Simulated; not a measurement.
# CHFGa (quartet): correlated methods under varied settings, part 2 of 2

Gaussian basis; the settings change from run to run. The steps go on from the part before.

## (7) HF/6-31G

in.yaml

```yaml
crystal:
  periodic: [false, false, false]
  atoms:
    - {symbol: F, position_ang: [0.000000, -0.359122, 2.139411]}
    - {symbol: C, position_ang: [0.000000, 0.564320, 1.155573]}
    - {symbol: Ga, position_ang: [0.000000, -0.021978, -0.805262]}
    - {symbol: H, position_ang: [0.000000, 1.564793, 1.607875]}
basis:
  gaussian: {orbitals: 6-31G}
magnetization: {spin_polarized: false, initial_magnetization: 3}
hamiltonian: {xc: hf}
accuracy: high
output: {orbitals: {seedname: orbitals}}
```

Command:

```bash
$ dft run in.yaml --threads 1 --pin off --events-out ev --progress --plain --max-ram 2393MiB
```

What it wrote:

```text
Functional definition: HF
  name "HF"
  cite "Fock, Z. Phys. 61, 126 (1930) doi:10.1007/BF01340294"
  parent pbe
  exchange = exact_x
  correlation = 0
896 factors; integrals over basis functions are off by at most 2.0e-8 eV
mean field evaluation 1: about -56070.8555 eV, gradient 1.7e1 eV
mean field evaluation 2: about -56070.9264 eV, gradient 1.7e1 eV
mean field evaluation 4: about -56072.6218 eV, gradient 2.8e0 eV
mean field evaluation 8: about -56072.7723 eV, gradient 6.4e-1 eV
mean field evaluation 16: about -56072.7875 eV, gradient 4.5e-7 eV
mean field evaluation 32: about -56072.7621 eV, gradient 4.6e-1 eV
mean field evaluation 64: about -56072.2470 eV, gradient 4.2e-1 eV
mean field -56072.78745695 eV, -2060.6369315423 hartree, gradient 8.4e-9 eV, S^2 3.750000; 3 other end points of the search recorded, 0 dependent functions left out
reference -56072.78745695 eV, -2060.6369315423 hartree; 25, 22 occupied and 24, 27 virtual orbitals, 896 factors
Total energy: -56072.78745695 eV, -2060.6369315423 hartree
```

Wall time 1.8 s (1 thread of Arm Neoverse V1, shared host).

## (8) CCSD(T)/cc-pVDZ

in.yaml: that of step 7 with these lines changed.

```diff
@@ -8,6 +8,6 @@
 basis:
-  gaussian: {orbitals: 6-31G}
+  gaussian: {orbitals: cc-pVDZ}
 magnetization: {spin_polarized: false, initial_magnetization: 3}
-hamiltonian: {xc: hf}
-accuracy: high
-output: {orbitals: {seedname: orbitals}}
+hamiltonian: {xc: {name: B3LYP}}
+correlation: {method: ccsd_t, electrons: outside_noble_gas}
+scf: {lower_state_search: full}
```

The command is unchanged.

What it wrote:

```text
Functional definition: B3LYP
  name "B3LYP"
  cite "Stephens, Devlin, Chabalowski & Frisch, J. Phys. Chem. 98, 11623 (1994) doi:10.1021/j100096a001"
  cite "Becke, Phys. Rev. A 38, 3098 (1988) doi:10.1103/PhysRevA.38.3098"
  cite "Lee, Yang & Parr, Phys. Rev. B 37, 785 (1988) doi:10.1103/PhysRevB.37.785"
  cite "Vosko, Wilk & Nusair, Can. J. Phys. 58, 1200 (1980) doi:10.1139/p80-159"
  parameter a0 = 0.2
  parameter ax = 0.72
  parameter ac = 0.81
  exchange = (1 - a0 - ax)*slater_x + ax*b88_x + a0*exact_x
  correlation = (1 - ac)*vwn_rpa_c + ac*lyp_c
628 factors; integrals over basis functions are off by at most 1.3e-3 eV
mean field evaluation 1: about -56142.1393 eV, gradient 2.3e1 eV
mean field evaluation 2: about -56142.2129 eV, gradient 2.3e1 eV
mean field evaluation 4: about -56143.6442 eV, gradient 8.0e0 eV
mean field evaluation 8: about -56144.0140 eV, gradient 1.1e0 eV
mean field evaluation 16: about -56144.0167 eV, gradient 1.5e-3 eV
mean field evaluation 32: about -56144.0161 eV, gradient 1.7e-1 eV
mean field evaluation 64: about -56070.8916 eV, gradient 1.3e2 eV
mean field evaluation 96: about -56086.0667 eV, gradient 1.4e2 eV
mean field evaluation 128: about -56144.0151 eV, gradient 5.7e-1 eV
mean field evaluation 160: about -56144.0167 eV, gradient 1.4e-4 eV
mean field evaluation 192: about -56143.9462 eV, gradient 1.1e0 eV
mean field evaluation 224: about -56144.0167 eV, gradient 1.0e-2 eV
mean field -56144.01672371 eV, -2063.2545588149 hartree, gradient 8.0e-7 eV, S^2 3.750000; 9 other end points of the search recorded, 0 dependent functions left out
mean field evaluation 256: about -56082.1756 eV, gradient 3.1e-1 eV
16 core orbitals not correlated, not the lowest: weight in the atoms' cores, before any rotation towards them, 0.995 or more for the frozen orbitals, at most 0.003 for the correlated occupied ones
reference -56081.05638256 eV, -2060.9408089538 hartree; 9, 6 occupied and 35, 38 virtual orbitals, 628 factors
second order -9.66042039 eV of doubles, -0.56487416 eV of singles
cycle   1  -9.88616421 eV  change    3.3e-1 eV  update   1.1e-1
cycle   2  -10.21189928 eV  change   -3.3e-1 eV  update   5.0e-2
cycle   3  -10.30811524 eV  change   -9.6e-2 eV  update   1.4e-2
cycle   4  -10.31704209 eV  change   -8.9e-3 eV  update   6.9e-3
cycle   5  -10.31671743 eV  change    3.2e-4 eV  update   3.8e-3
cycle   6  -10.31681119 eV  change   -9.4e-5 eV  update   1.9e-3
cycle   7  -10.31668248 eV  change    1.3e-4 eV  update   9.1e-4
cycle   8  -10.31649190 eV  change    1.9e-4 eV  update   3.0e-4
cycle   9  -10.31654653 eV  change   -5.5e-5 eV  update   1.4e-4
cycle  10  -10.31649177 eV  change    5.5e-5 eV  update   5.5e-5
cycle  11  -10.31646393 eV  change    2.8e-5 eV  update   2.7e-5
cycle  12  -10.31645944 eV  change    4.5e-6 eV  update   1.3e-5
perturbative correction -0.31212045 eV, -0.0114702150 hartree
Total energy: -56091.68496245 eV, -2061.3314020604 hartree
```

Wall time 20 s (1 thread of Arm Neoverse V1, shared host).

From the report: correlation -10.6286 eV; T1 0.027; largest double amplitude 0.06. The orbitals are Kohn-Sham ones, so correlation energy and T1 don't compare with those on Hartree-Fock orbitals.

## (9) NEVPT2(5,6)/STO-3G

in.yaml: that of step 8 with these lines changed.

```diff
@@ -8,6 +8,4 @@
 basis:
-  gaussian: {orbitals: cc-pVDZ}
+  gaussian: {orbitals: STO-3G}
 magnetization: {spin_polarized: false, initial_magnetization: 3}
-hamiltonian: {xc: {name: B3LYP}}
-correlation: {method: ccsd_t, electrons: outside_noble_gas}
-scf: {lower_state_search: full}
+correlation: {method: sc_nevpt2, electrons: all, active_space: {window: {electrons: 5, orbitals: 6}, states: [{multiplicity: 4, weights: [0.5, 1]}, {multiplicity: 6, weights: [1]}]}}
```

The command is unchanged.

What it wrote:

```text
Functional definition: HF
  name "HF"
  cite "Fock, Z. Phys. 61, 126 (1930) doi:10.1007/BF01340294"
  parent pbe
  exchange = exact_x
  correlation = 0
411 factors; integrals over basis functions are off by at most 7.3e-8 eV
mean field evaluation 1: about -55423.9108 eV, gradient 2.1e1 eV
mean field evaluation 2: about -55424.0056 eV, gradient 2.1e1 eV
mean field evaluation 4: about -55427.3453 eV, gradient 5.5e0 eV
mean field evaluation 8: about -55423.8598 eV, gradient 1.1e1 eV
mean field evaluation 16: about -55427.8128 eV, gradient 7.9e-3 eV
mean field evaluation 32: about -55425.0611 eV, gradient 1.6e-6 eV
mean field evaluation 64: about -55424.9461 eV, gradient 5.4e-1 eV
mean field evaluation 96: about -55427.8021 eV, gradient 9.0e-2 eV
mean field -55427.81278969 eV, -2036.9345497003 hartree, gradient 3.7e-6 eV, S^2 3.750000; 12 other end points of the search recorded, 0 dependent functions left out
reference -55427.81278969 eV, -2036.9345497003 hartree; 25, 22 occupied and 4, 7 virtual orbitals, 411 factors
state -55428.23249880 eV, -2036.9499737255 hartree
state -55427.26353372 eV, -2036.9143649156 hartree
state -55428.23249880 eV, -2036.9499737255 hartree; corrected -55430.21145677 eV, -2037.0226990895 hartree
state -55427.26353372 eV, -2036.9143649156 hartree; corrected -55429.28537119 eV, -2036.9886660723 hartree
state -55426.50191346 eV, -2036.8863758872 hartree
state -55426.50191346 eV, -2036.8863758872 hartree; corrected -55428.27733437 eV, -2036.9516214024 hartree
Total energy: -55429.06737358 eV, -2036.9806548078 hartree
```

Wall time 2.6 s (1 thread of Arm Neoverse V1, shared host).

From the report: 46 determinants; active occupations (of the averaged states) 1.22, 1.19, 1.00, 1.00, 0.58, 0.01.

## (10) CCSD on ROHF/cc-pVDZ

in.yaml

```yaml
crystal:
  periodic: [false, false, false]
  atoms:
    - {symbol: F, position_ang: [0.000000, -0.359122, 2.139411]}
    - {symbol: C, position_ang: [0.000000, 0.564320, 1.155573]}
    - {symbol: Ga, position_ang: [0.000000, -0.021978, -0.805262]}
    - {symbol: H, position_ang: [0.000000, 1.564793, 1.607875]}
basis:
  gaussian: {orbitals: cc-pVDZ}
magnetization: {spin_polarized: false, initial_magnetization: 3}
correlation: {method: ccsd, electrons: valence}
accuracy: high
output: {forces: true}
```

Launched as before.

What it wrote:

```text
Functional definition: HF
  name "HF"
  cite "Fock, Z. Phys. 61, 126 (1930) doi:10.1007/BF01340294"
  parent pbe
  exchange = exact_x
  correlation = 0
1255 factors; integrals over basis functions are off by at most 4.4e-9 eV
mean field evaluation 1: about -56080.1177 eV, gradient 1.8e1 eV
mean field evaluation 2: about -56080.1952 eV, gradient 1.8e1 eV
mean field evaluation 4: about -56081.7931 eV, gradient 3.2e0 eV
mean field evaluation 8: about -56081.9524 eV, gradient 6.5e-1 eV
mean field evaluation 16: about -56081.9728 eV, gradient 1.4e-5 eV
mean field evaluation 32: about -56080.8134 eV, gradient 5.6e0 eV
mean field evaluation 64: about -56081.3676 eV, gradient 1.6e-3 eV
mean field evaluation 96: about -56078.0704 eV, gradient 5.9e-1 eV
mean field evaluation 128: about -56077.5720 eV, gradient 1.7e1 eV
mean field evaluation 160: about -56078.2911 eV, gradient 1.4e-2 eV
mean field evaluation 192: about -56078.1407 eV, gradient 4.7e0 eV
mean field evaluation 224: about -56076.7896 eV, gradient 9.6e-4 eV
mean field -56081.97280597 eV, -2060.9744868929 hartree, gradient 2.0e-8 eV, S^2 3.750000; 6 other end points of the search recorded, 0 dependent functions left out
mean field evaluation 256: about -56081.6452 eV, gradient 2.7e-3 eV
determinant -56081.97280597 eV, -2060.9744868929 hartree, with singles and doubles -56092.14573016 eV, -2061.3483349613 hartree
determinant -56081.36763995 eV, -2060.9522474519 hartree, with singles and doubles -56091.42064804 eV, -2061.3216886851 hartree
11 core orbitals not correlated: weight in the atoms' cores, before any rotation towards them, 1.000 or more for the frozen orbitals, at most 0.000 for the correlated occupied ones
reference -56081.97280597 eV, -2060.9744868929 hartree; 14, 11 occupied and 35, 38 virtual orbitals, 1255 factors
second order -9.38983622 eV of doubles, -0.10707184 eV of singles
cycle   1  -10.17428286 eV  change   -1.4e-3 eV  update   1.9e-3
cycle   2  -10.17409448 eV  change    1.9e-4 eV  update   1.3e-3
cycle   3  -10.17385236 eV  change    2.4e-4 eV  update   7.7e-4
cycle   4  -10.17434719 eV  change   -4.9e-4 eV  update   3.2e-4
cycle   5  -10.17491243 eV  change   -5.7e-4 eV  update   1.3e-4
cycle   6  -10.17504258 eV  change   -1.3e-4 eV  update   5.6e-5
cycle   7  -10.17505468 eV  change   -1.2e-5 eV  update   3.0e-5
cycle   8  -10.17502227 eV  change    3.2e-5 eV  update   1.5e-5
cycle   9  -10.17500993 eV  change    1.2e-5 eV  update   6.8e-6
cycle  10  -10.17501589 eV  change   -6.0e-6 eV  update   2.7e-6
cycle  11  -10.17501734 eV  change   -1.5e-6 eV  update   9.7e-7
cycle  12  -10.17501633 eV  change    1.0e-6 eV  update   4.0e-7
cycle  13  -10.17501603 eV  change    3.0e-7 eV  update   1.6e-7
cycle  14  -10.17501589 eV  change    1.4e-7 eV  update   6.5e-8
cycle  15  -10.17501590 eV  change   -7.0e-9 eV  update   3.7e-8
cycle  16  -10.17501596 eV  change   -6.4e-8 eV  update   7.5e-8
cycle  17  -10.17501598 eV  change   -1.6e-8 eV  update   2.5e-8
cycle  18  -10.17501600 eV  change   -1.6e-8 eV  update   1.1e-8
cycle  19  -10.17501600 eV  change   -4.9e-9 eV  update   4.5e-9
cycle  20  -10.17501600 eV  change   -1.2e-9 eV  update   1.6e-9
the calculation of the forces begins
Total energy: -56092.14782197 eV, -2061.3484118341 hartree
Atom 0 at     0.000000    -0.359122     2.139411 Å, force    -0.000000    -0.089990    -0.222309 eV/Å
Atom 1 at     0.000000     0.564320     1.155573 Å, force     0.000000    -0.544001    -0.245080 eV/Å
Atom 2 at     0.000000    -0.021978    -0.805262 Å, force    -0.000000     0.324151     0.792112 eV/Å
Atom 3 at     0.000000     1.564793     1.607875 Å, force     0.000000     0.309841    -0.324723 eV/Å
Dipole moment:    -0.000000     0.179104    -0.126490 e Å
```

Wall time 55 s (1 thread of Arm Neoverse V1, shared host); peak memory 0.41 GiB.

From the report: correlation -10.1750 eV; T1 0.026; largest double amplitude 0.05.

## (11) All runs side by side

| level | correlated | functions | energy (eV) | time |
| --- | --- | --- | --- | --- |
| MP2 on ROHF/cc-pVDZ (relativity set) | outside noble gas | 60 | -56502.7250 | 4.1 s |
| HF/6-31G |  | 49 | -56072.7875 | 2.5 s |
| MP2 on ROHF/6-31G* | outside noble gas | 67 | -56083.4495 | 4.6 s |
| CCSD(T)/cc-pVDZ (on PBE orbitals) | outside noble gas | 60 | -56091.5654 | 21 s |
| MP2 on ROHF/cc-pVDZ | outside noble gas | 60 | -56090.9914 | 3.6 s |
| HF/6-31G |  | 49 | -56072.7875 | 1.8 s |
| CCSD(T)/cc-pVDZ (on B3LYP orbitals) | outside noble gas | 60 | -56091.6850 | 20 s |
| NEVPT2(5,6)/STO-3G (mean of several states) | all | 29 | -55429.0674 | 2.6 s |
| CCSD on ROHF/cc-pVDZ | valence | 60 | -56092.1478 | 55 s |

## (12) Results

This closing draws on all 2 parts.

```
quantity                       value
    runs                           9
quickest             HF/6-31G, 1.8 s
 slowest  CCSD on ROHF/cc-pVDZ, 55 s
```

What this shows: Total energies in different bases, with other cores or another treatment of relativity can't be set against each other. CCSD on ROHF/cc-pVDZ took 30 times as long as HF/6-31G; the jobs differ in more than the method.
